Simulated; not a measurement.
# CH7AlOSi: single points with varied inputs

Aim: run CH7AlOSi under a spread of inputs, and see what each costs and gives.

Method: the settings change from run to run; program: unnamed code, Gaussian basis.

## Step 1: The relaxed structure

The structure was relaxed beforehand with PBE0-D4 in a triple-zeta def2 set.

11 atoms, charge 0, spin multiplicity 1.

Atoms are counted from 1 here; the program's logs count them from 0.

Bond lengths: Al1–O2 1.691 Å, Al1–H5 1.584 Å, Al1–H6 1.576 Å, O2–C3 1.407 Å, C3–Si4 1.891 Å, C3–H7 1.097 Å, C3–H8 1.100 Å, Si4–H9 1.489 Å, Si4–H10 1.489 Å, Si4–H11 1.486 Å. Angles: O2–Al1–H5 118.4°, O2–Al1–H6 116.1°, H5–Al1–H6 125.6°, Al1–O2–C3 133.6°, O2–C3–Si4 109.8°, O2–C3–H7 109.4°, O2–C3–H8 112.1°, Si4–C3–H7 109.6°, Si4–C3–H8 109.5°, H7–C3–H8 106.3°, C3–Si4–H9 110.3°, C3–Si4–H10 108.8°, C3–Si4–H11 110.4°, H9–Si4–H10 109.1°, H9–Si4–H11 109.3°, H10–Si4–H11 108.9°.

## Step 2: B2GP-PLYP/cc-pVDZ

Options: coordinates scaled by 1.25.

The input, in.yaml:

```yaml
crystal:
  periodic: [false, false, false]
  atoms:
    - {symbol: Al, position_ang: [-0.723310, 2.824528, 0.147755]}
    - {symbol: O, position_ang: [-0.742135, 0.871790, -0.659655]}
    - {symbol: C, position_ang: [0.499287, -0.348168, -0.913949]}
    - {symbol: Si, position_ang: [0.142644, -2.169169, 0.550865]}
    - {symbol: H, position_ang: [1.012249, 3.590304, 0.716836]}
    - {symbol: H, position_ang: [-2.468238, 3.732001, 0.259411]}
    - {symbol: H, position_ang: [0.449911, -0.785436, -2.212927]}
    - {symbol: H, position_ang: [1.765354, 0.153163, -0.722520]}
    - {symbol: H, position_ang: [1.463451, -3.459578, 0.312852]}
    - {symbol: H, position_ang: [0.205399, -1.550421, 2.304945]}
    - {symbol: H, position_ang: [-1.522735, -2.930265, 0.242011]}
basis:
  gaussian: {orbitals: cc-pVDZ}
hamiltonian: {xc: {name: B2GP-PLYP}}
```

On the command line:

```console
> dft run in.yaml --threads 2 --pin off --events-out ev --progress --plain --max-ram 4352MiB
```

Standard output:

```text
Functional definition: B2GP-PLYP
  name "B2GP-PLYP"
  cite "Karton, Tarnopolsky, Lamère, Schatz & Martin, J. Phys. Chem. A 112, 12868 (2008) doi:10.1021/jp801805p"
  cite "Becke, Phys. Rev. A 38, 3098 (1988) doi:10.1103/PhysRevA.38.3098"
  cite "Lee, Yang & Parr, Phys. Rev. B 37, 785 (1988) doi:10.1103/PhysRevB.37.785"
  parameter a = 0.65
  parameter c = 0.36
  exchange = (1 - a)*b88_x + a*exact_x
  correlation = (1 - c)*lyp_c + c*(mp2_os + mp2_ss)
931 factors; integrals over basis functions are off by at most 1.2e-3 eV
mean field evaluation 1: about -17640.0078 eV, gradient 4.5e1 eV
mean field evaluation 2: about -17640.0464 eV, gradient 4.5e1 eV
mean field evaluation 4: about -17644.6082 eV, gradient 4.2e0 eV
mean field evaluation 8: about -17644.6970 eV, gradient 5.6e-1 eV
mean field evaluation 16: about -17644.6989 eV, gradient 3.3e-4 eV
mean field -17644.69887308 eV, -648.4307235794 hartree, gradient 1.9e-6 eV, S^2 0.000000; 0 other end points of the search recorded, 0 dependent functions left out
12 core orbitals not correlated: weight in the atoms' cores, before any rotation towards them, 1.000 or more for the frozen orbitals, at most 0.000 for the correlated occupied ones
reference -17644.69904205 eV, -648.4307297886 hartree; 12, 12 occupied and 75, 75 virtual orbitals, 931 factors
second order -17.84847624 eV of doubles, -0.00000000 eV of singles
Total energy: -17651.12449349 eV, -648.6668607739 hartree
```

It took 3 s on 2 threads of Arm Neoverse V1, shared host; peak memory 0.46 GiB.

## Step 3: wB97X-V/pcseg-2

Set apart from the defaults: charge +1, multiplicity 2, density fitting with cc-pVTZ-jkfit, a grid of angular degree 11, a point charge of 2.00 e beside it, high accuracy, the search for lower states set to light.

The input, in.yaml:

```yaml
crystal:
  periodic: [false, false, false]
  atoms:
    - {symbol: Al, position_ang: [-0.578648, 2.259622, 0.118204]}
    - {symbol: O, position_ang: [-0.593708, 0.697432, -0.527724]}
    - {symbol: C, position_ang: [0.399429, -0.278535, -0.731159]}
    - {symbol: Si, position_ang: [0.114115, -1.735335, 0.440692]}
    - {symbol: H, position_ang: [0.809799, 2.872243, 0.573469]}
    - {symbol: H, position_ang: [-1.974590, 2.985601, 0.207529]}
    - {symbol: H, position_ang: [0.359929, -0.628349, -1.770342]}
    - {symbol: H, position_ang: [1.412283, 0.122530, -0.578016]}
    - {symbol: H, position_ang: [1.170760, -2.767662, 0.250282]}
    - {symbol: H, position_ang: [0.164320, -1.240337, 1.843956]}
    - {symbol: H, position_ang: [-1.218188, -2.344212, 0.193609]}
basis:
  gaussian: {orbitals: pcseg-2, fitting: {mean_field: cc-pVTZ-jkfit}, final_grid: {core_spheres: 5, valence_spheres: 4, degree: 11}, point_charges: [{charge: 2.00, position_ang: [5.377, 0.479, 0.367]}]}
total_charge: 1
magnetization: {spin_polarized: true, initial_magnetization: 1}
hamiltonian: {xc: {name: wB97X-V}}
accuracy: high
scf: {lower_state_search: light}
```

Same command.

Standard output (excerpt; [...] marks lines left out):

```text
Functional definition: wB97X-V
  name "wB97X-V"
  cite "Mardirossian & Head-Gordon, Phys. Chem. Chem. Phys. 16, 9904 (2014) doi:10.1039/C3CP54374A"
  cite "Becke, J. Chem. Phys. 107, 8554 (1997) doi:10.1063/1.475007"
  cite "Vydrov & Van Voorhis, J. Chem. Phys. 133, 244103 (2010) doi:10.1063/1.3521275"
[...]
      + integral(e_c_pw_opposite_spin*poly(b97_u_opposite, cos0, cos1)) + vv10(b, c)
610 factors; integrals over basis functions are off by at most 8.3e-1 eV
610 factors; integrals over basis functions are off by at most 2.0e-5 eV
[...]
mean field -17657.03406039 eV, -648.8840333519 hartree, gradient 2.5e-8 eV, S^2 0.754686; 4 other end points of the search recorded, 0 dependent functions left out
reference -17657.03406015 eV, -648.8840333431 hartree; 24, 23 occupied and 202, 203 virtual orbitals, 610 factors
Total energy: -17657.03406015 eV, -648.8840333431 hartree
```

Run time: 71 s. Hardware: 2 threads of Arm Neoverse V1, shared host; peak memory 0.75 GiB.

⟨S²⟩ 0.755.

## Step 4: wB97X/def2-TZVPP

This run has the search for lower states set to light.

in.yaml, as its differences from that of step 3:

```diff
@@ -15,7 +15,5 @@
 basis:
-  gaussian: {orbitals: pcseg-2, fitting: {mean_field: cc-pVTZ-jkfit}, final_grid: {core_spheres: 5, valence_spheres: 4, degree: 11}, point_charges: [{charge: 2.00, position_ang: [5.377, 0.479, 0.367]}]}
-total_charge: 1
-magnetization: {spin_polarized: true, initial_magnetization: 1}
-hamiltonian: {xc: {name: wB97X-V}}
-accuracy: high
+  gaussian: {orbitals: def2-TZVPP}
+hamiltonian: {xc: {name: wB97X}}
 scf: {lower_state_search: light}
+output: {forces: true}
```

Same command.

Standard output (excerpt; [...] marks lines left out):

```text
Functional definition: wB97X
  name "wB97X"
  cite "Chai & Head-Gordon, J. Chem. Phys. 128, 084106 (2008) doi:10.1063/1.2834918"
  cite "Becke, J. Chem. Phys. 107, 8554 (1997) doi:10.1063/1.475007"
[...]
  # The coefficients of nought are those of the uniform gas.
[...]
      + exact_x_lr(omega)
[...]
      + integral(e_c_pw_opposite_spin*poly(b97_u_opposite, 1, cos1, cos2, cos3, cos4))
1314 factors; their error is unknown
328 factors; integrals over basis functions are off by at most 1.3e-5 eV
[...]
mean field -17673.89284959 eV, -649.5035824274 hartree, gradient 5.2e-5 eV, S^2 0.000000; 0 other end points of the search recorded, 0 dependent functions left out
[...]
reference -17673.89280456 eV, -649.5035807728 hartree; 24, 24 occupied and 220, 220 virtual orbitals, 1314 factors
Total energy: -17673.89280456 eV, -649.5035807728 hartree
[...]
Atom 1 at    -0.593708     0.697432    -0.527724 Å, force    -0.087825     0.151830     0.048130 eV/Å
Atom 2 at     0.399429    -0.278535    -0.731159 Å, force     0.153404    -0.238798    -0.041637 eV/Å
Atom 3 at     0.114115    -1.735335     0.440692 Å, force    -0.012189    -0.022292     0.010708 eV/Å
Atom 4 at     0.809799     2.872243     0.573469 Å, force    -0.082140    -0.038401    -0.028627 eV/Å
Atom 5 at    -1.974590     2.985601     0.207529 Å, force     0.097432    -0.032031    -0.000944 eV/Å
Atom 6 at     0.359929    -0.628349    -1.770342 Å, force     0.010145     0.039810     0.060487 eV/Å
Atom 7 at     1.412283     0.122530    -0.578016 Å, force    -0.057796     0.009938    -0.015388 eV/Å
Atom 8 at     1.170760    -2.767662     0.250282 Å, force    -0.057426     0.061175     0.008844 eV/Å
Atom 9 at     0.164320    -1.240337     1.843956 Å, force    -0.001547    -0.019652    -0.069308 eV/Å
Atom 10 at    -1.218188    -2.344212     0.193609 Å, force     0.073482     0.035495     0.011696 eV/Å
Dipole moment:     0.182306     0.045714    -0.071802 e Å
```

Wall time 16 s (2 threads of Arm Neoverse V1, shared host); peak memory 0.8 GiB.

Largest force 0.287 eV/Å, dipole 0.97 D.

## Step 5: B97M-V/ANO-RCC-VTZP

Set apart from the defaults: the search for lower states set to off.

in.yaml, as its differences from that of step 4:

```diff
@@ -15,5 +15,5 @@
 basis:
-  gaussian: {orbitals: def2-TZVPP}
-hamiltonian: {xc: {name: wB97X}}
-scf: {lower_state_search: light}
+  gaussian: {orbitals: ANO-RCC-VTZP}
+hamiltonian: {xc: {name: B97M-V}}
+scf: {lower_state_search: off}
 output: {forces: true}
```

Launched as before.

Standard output:

```text
Functional definition: B97M-V
  name "B97M-V"
  cite "Mardirossian & Head-Gordon, J. Chem. Phys. 142, 074111 (2015) doi:10.1063/1.4907719"
  cite "Becke, J. Chem. Phys. 107, 8554 (1997) doi:10.1063/1.475007"
  cite "Vydrov & Van Voorhis, J. Chem. Phys. 133, 244103 (2010) doi:10.1063/1.3521275"
  # Of w^i u^j: cxij and so on, Table III.
  parameter cx00 = 1.000
  parameter cx01 = 1.308
  parameter cx02 = 1.901
  parameter cx10 = 0.416
  parameter cx11 = 3.070
  parameter css00 = 1.000
  parameter css02 = -1.855
  parameter css10 = -5.668
  parameter css32 = -20.497
  parameter css42 = -20.364
  parameter cos00 = 1.000
  parameter cos01 = 1.573
  parameter cos03 = -6.298
  parameter cos10 = 2.535
  parameter cos32 = -6.427
  parameter b = 6.0
  parameter c = 0.01
  gx(w, u) = cx00 + cx01*u + cx02*u^2 + (cx10 + cx11*u)*w
  gss(w, u) = css00 + css02*u^2 + css10*w + (css32*w^3 + css42*w^4)*u^2
  gos(w, u) = cos00 + cos01*u + cos03*u^3 + cos10*w + cos32*w^3*u^2
  exchange = spin_sum(e_x_unif_s*gx(b97_w, b97_u_x))
  correlation = spin_sum(e_c_pw_mod_same_spin*gss(b97_w, b97_u_same))
      + integral(e_c_pw_mod_opposite_spin*gos(b97_w_opposite, b97_u_opposite)) + vv10(b, c)
these checks for a lower state are left out or cut short: stability, starts, cluster_reference, orbital_swaps, neighbouring_geometries, increment
1544 factors; their error is unknown
mean field evaluation 1: about -17693.7410 eV, gradient 5.9e1 eV
mean field evaluation 2: about -17643.2819 eV, gradient 1.5e2 eV
mean field evaluation 4: about -17701.0026 eV, gradient 1.2e1 eV
mean field evaluation 8: about -17701.3133 eV, gradient 3.7e-1 eV
mean field evaluation 16: about -17701.2738 eV, gradient 7.7e-4 eV
mean field -17701.27383679 eV, -650.5098151477 hartree, gradient 7.4e-6 eV, S^2 0.000000; 0 other end points of the search recorded, 0 dependent functions left out
the calculation of the forces begins
reference -17701.27392693 eV, -650.5098184603 hartree; 24, 24 occupied and 202, 202 virtual orbitals, 1544 factors
Total energy: -17701.27392693 eV, -650.5098184603 hartree
Relativity: scalar
Atom 0 at    -0.578648     2.259622     0.118204 Å, force     0.012728     0.095550     0.052058 eV/Å
Atom 1 at    -0.593708     0.697432    -0.527724 Å, force    -0.091256     0.057299     0.005971 eV/Å
Atom 2 at     0.399429    -0.278535    -0.731159 Å, force     0.201593    -0.098144    -0.083187 eV/Å
Atom 3 at     0.114115    -1.735335     0.440692 Å, force    -0.002716     0.025248    -0.032671 eV/Å
Atom 4 at     0.809799     2.872243     0.573469 Å, force    -0.128238    -0.060493    -0.047449 eV/Å
Atom 5 at    -1.974590     2.985601     0.207529 Å, force     0.149170    -0.089770    -0.016192 eV/Å
Atom 6 at     0.359929    -0.628349    -1.770342 Å, force     0.009680     0.080137     0.176789 eV/Å
Atom 7 at     1.412283     0.122530    -0.578016 Å, force    -0.155620    -0.056571    -0.035617 eV/Å
Atom 8 at     1.170760    -2.767662     0.250282 Å, force    -0.044896     0.038027     0.010651 eV/Å
Atom 9 at     0.164320    -1.240337     1.843956 Å, force    -0.009044    -0.015791    -0.051332 eV/Å
Atom 10 at    -1.218188    -2.344212     0.193609 Å, force     0.058600     0.024509     0.020980 eV/Å
Dipole moment:     0.169068     0.057804    -0.106176 e Å
Checks for a lower state left out: stability, starts, cluster_reference, orbital_swaps, neighbouring_geometries, increment
```

Run time: 23 s. Hardware: 2 threads of Arm Neoverse V1, shared host; peak memory 0.46 GiB.

Largest force 0.239 eV/Å, dipole 1.00 D.

## Step 6: revPBE0/6-31G

This run has atoms shaken by 0.15 Å, a grid of angular degree 23, a point charge of 2.00 e beside it.

The input, in.yaml:

```yaml
crystal:
  periodic: [false, false, false]
  atoms:
    - {symbol: Al, position_ang: [-0.499633, 2.425382, 0.298056]}
    - {symbol: O, position_ang: [-0.552634, 0.715095, -0.289392]}
    - {symbol: C, position_ang: [0.072214, -0.416833, -0.704337]}
    - {symbol: Si, position_ang: [0.113113, -1.689980, 0.463314]}
    - {symbol: H, position_ang: [0.615960, 2.894502, 0.676808]}
    - {symbol: H, position_ang: [-2.185044, 3.074517, 0.009632]}
    - {symbol: H, position_ang: [0.215240, -0.846681, -1.550695]}
    - {symbol: H, position_ang: [1.356001, 0.088168, -0.735715]}
    - {symbol: H, position_ang: [1.115790, -2.800128, 0.153833]}
    - {symbol: H, position_ang: [0.120549, -1.084060, 1.857353]}
    - {symbol: H, position_ang: [-1.300841, -2.530724, 0.173384]}
basis:
  gaussian: {orbitals: 6-31G, final_grid: {core_spheres: 8, valence_spheres: 7, degree: 23}, point_charges: [{charge: 2.00, position_ang: [5.783, 0.172, 0.040]}]}
hamiltonian: {xc: {name: revPBE0}}
output: {forces: true}
```

Launched as before.

Standard output (excerpt; [...] marks lines left out):

```text
Functional definition: revPBE0
  name "revPBE0"
  cite "Zhang & Yang, Phys. Rev. Lett. 80, 890 (1998) doi:10.1103/PhysRevLett.80.890"
  cite "Adamo & Barone, J. Chem. Phys. 110, 6158 (1999) doi:10.1063/1.478522"
  cite "Perdew, Burke & Ernzerhof, Phys. Rev. Lett. 77, 3865 (1996) doi:10.1103/PhysRevLett.77.3865"
[...]
704 factors; integrals over basis functions are off by at most 2.0e-4 eV
[...]
mean field -17660.97357075 eV, -649.0288076873 hartree, gradient 7.3e-6 eV, S^2 0.000000; 0 other end points of the search recorded, 0 dependent functions left out
[...]
reference -17660.97362223 eV, -649.0288095790 hartree; 24, 24 occupied and 34, 34 virtual orbitals, 704 factors
Total energy: -17660.97362223 eV, -649.0288095790 hartree
Atom 0 at    -0.499633     2.425382     0.298056 Å, force   -10.300006    -3.819582    -3.747746 eV/Å
Atom 1 at    -0.552634     0.715095    -0.289392 Å, force    -1.812836     1.634984    -0.438256 eV/Å
Atom 2 at     0.072214    -0.416833    -0.704337 Å, force     5.474631     6.927512     4.165148 eV/Å
Atom 3 at     0.113113    -1.689980     0.463314 Å, force    -2.677551    -4.970809     3.302351 eV/Å
Atom 4 at     0.615960     2.894502     0.676808 Å, force     7.694071     3.076674     2.616869 eV/Å
Atom 5 at    -2.185044     3.074517     0.009632 Å, force     2.069013    -0.539584     0.535927 eV/Å
Atom 6 at     0.215240    -0.846681    -1.550695 Å, force    -1.062346    -1.645503    -7.266104 eV/Å
Atom 7 at     1.356001     0.088168    -0.735715 Å, force    -1.357857    -1.704878     0.143835 eV/Å
Atom 8 at     1.115790    -2.800128     0.153833 Å, force     0.249403     0.493259     0.185208 eV/Å
Atom 9 at     0.120549    -1.084060     1.857353 Å, force     0.275121    -0.405496    -0.171512 eV/Å
Atom 10 at    -1.300841    -2.530724     0.173384 Å, force     1.577118     0.988085     0.691268 eV/Å
Dipole moment:    -0.086012     0.366696     0.087401 e Å
```

Run time: 1.1 s. Hardware: 2 threads of Arm Neoverse V1, shared host; peak memory 0.46 GiB.

Largest force 11.607 eV/Å, dipole 1.86 D.

[end of part 1 of 2]
